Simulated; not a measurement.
# HgH5: a trial structure relaxed

Where does this trial cell of HgH5 go when cell and atoms are let free?

Method: DFT PBE, scalar-relativistic, plane waves, PAW.

### Step 1. Starting point

It takes space group P6/mmm (No. 191, hexagonal). Conventional cell: a = 4.540 Å, b = 4.540 Å, c = 3.606 Å, α = 90.00°, β = 90.00°, γ = 120.00°. Hg (site symmetry 6/mmm) is surrounded by 18 H at 2.62 to 2.90 Å. H (site symmetry mmm) has 8 H at 2.23 to 2.27 Å and 4 Hg at 2.90 Å as nearest neighbours. H (site symmetry -6m2) has 9 H at 2.23 to 2.62 Å and 3 Hg at 2.62 Å as nearest neighbours.

Structure file:

```
Hg H
1.0
     4.53971    0.00000    0.00000
    -2.26985    3.93150    0.00000
     0.00000    0.00000    3.60593
Hg H
1 5
Direct
  0.00000 0.00000 0.00000
  0.00000 0.50000 0.50000
  0.33333 0.66667 0.00000
  0.66667 0.33333 0.00000
  0.50000 0.00000 0.50000
  0.50000 0.50000 0.50000
```

A structure generator made this guess: species swapped into a database cell of LaCu5 (P6/mmm, No. 191), with Hg on the La sites and H on the Cu sites. Lengths come from tabulated atomic sizes and are only a guess.

### Step 2. A first look at the guess

input.yaml

```yaml
crystal:
  lattice:
    - [4.53970834, 0.0, 0.0]
    - [-2.26985417, 3.93150275, 0.0]
    - [0.0, 0.0, 3.60592769]
  atoms:
    - { symbol: Hg, position: [0.0, 0.0, 0.0] }
    - { symbol: H, position: [0.0, 0.5, 0.5] }
    - { symbol: H, position: [0.33333333, 0.66666667, 0.0] }
    - { symbol: H, position: [0.66666667, 0.33333333, 0.0] }
    - { symbol: H, position: [0.5, 0.0, 0.5] }
    - { symbol: H, position: [0.5, 0.5, 0.5] }
basis:
  ecutwfc: 420
kpoints:
  mp_grid: { grid: [6, 6, 6] }
hamiltonian:
  xc: pbe
scf:
  occupations: { method: gaussian, width: 0.1 }
  lower_state_search: "off"
output:
  forces: true
  stress: true
  eigenvalues: true
```

On the command line:

```
dft run input.yaml --threads 1 --pin off --max-ram 2048MiB --backend cpu --events-out ev --progress --plain --runs-dir out
```

The log of the run (excerpt; [...] marks lines left out):

```text
[...]
SCF converged after 6 iterations
Free energy (F): -13883.549144 eV
[...]
E sigma→0 (E₀):  -13883.545715 eV
Entropy (-TS):   -0.006858 eV (-1.143 meV/atom)
Fermi energy:    3.822441 eV
[...]
--- Forces (eV/Å), atoms counted from 1 ---
  atom   1  Hg     0.00000000    -0.00000000     0.00000000
  atom   2  H     -0.00000000    -0.00000000     0.00000000
  atom   3  H      0.00000000     0.00000000    -0.00000000
  atom   4  H     -0.00000000    -0.00000000     0.00000000
  atom   5  H     -0.00000000    -0.00000000    -0.00000000
  atom   6  H     -0.00000000     0.00000000     0.00000000
[...]
--- Stress (GPa, compression-positive) ---
      -12.455414      -0.000000       0.000000
       -0.000000     -12.455414       0.000000
        0.000000       0.000000     -13.117247
  P = ⅓ Tr σ = -12.6760 GPa (-126.760 kbar)
--- Band table (eV; the first three rows and the last of 28) ---
  k-point 0: bands = ["-110.0672", "-58.5331", "-58.5147", "-58.5147", "-4.0499", "-2.3386", "-2.0655", "-2.0655", "-1.7627", "-1.7627", "3.4417", "4.3942", "4.3942", "4.6165", "5.9238", "8.3606", "8.3606", "10.2894", "15.9132"]
[...]
```

It took 1.8 s on 1 thread of Arm Neoverse V1, shared host; peak memory 0.3 GiB.

Read-out: pressure -12.7 GPa, largest force 0.00 eV/Å, gap on this mesh none (metal). A cheap, loose relaxation comes first.

(Continued in part 2 of 4.)
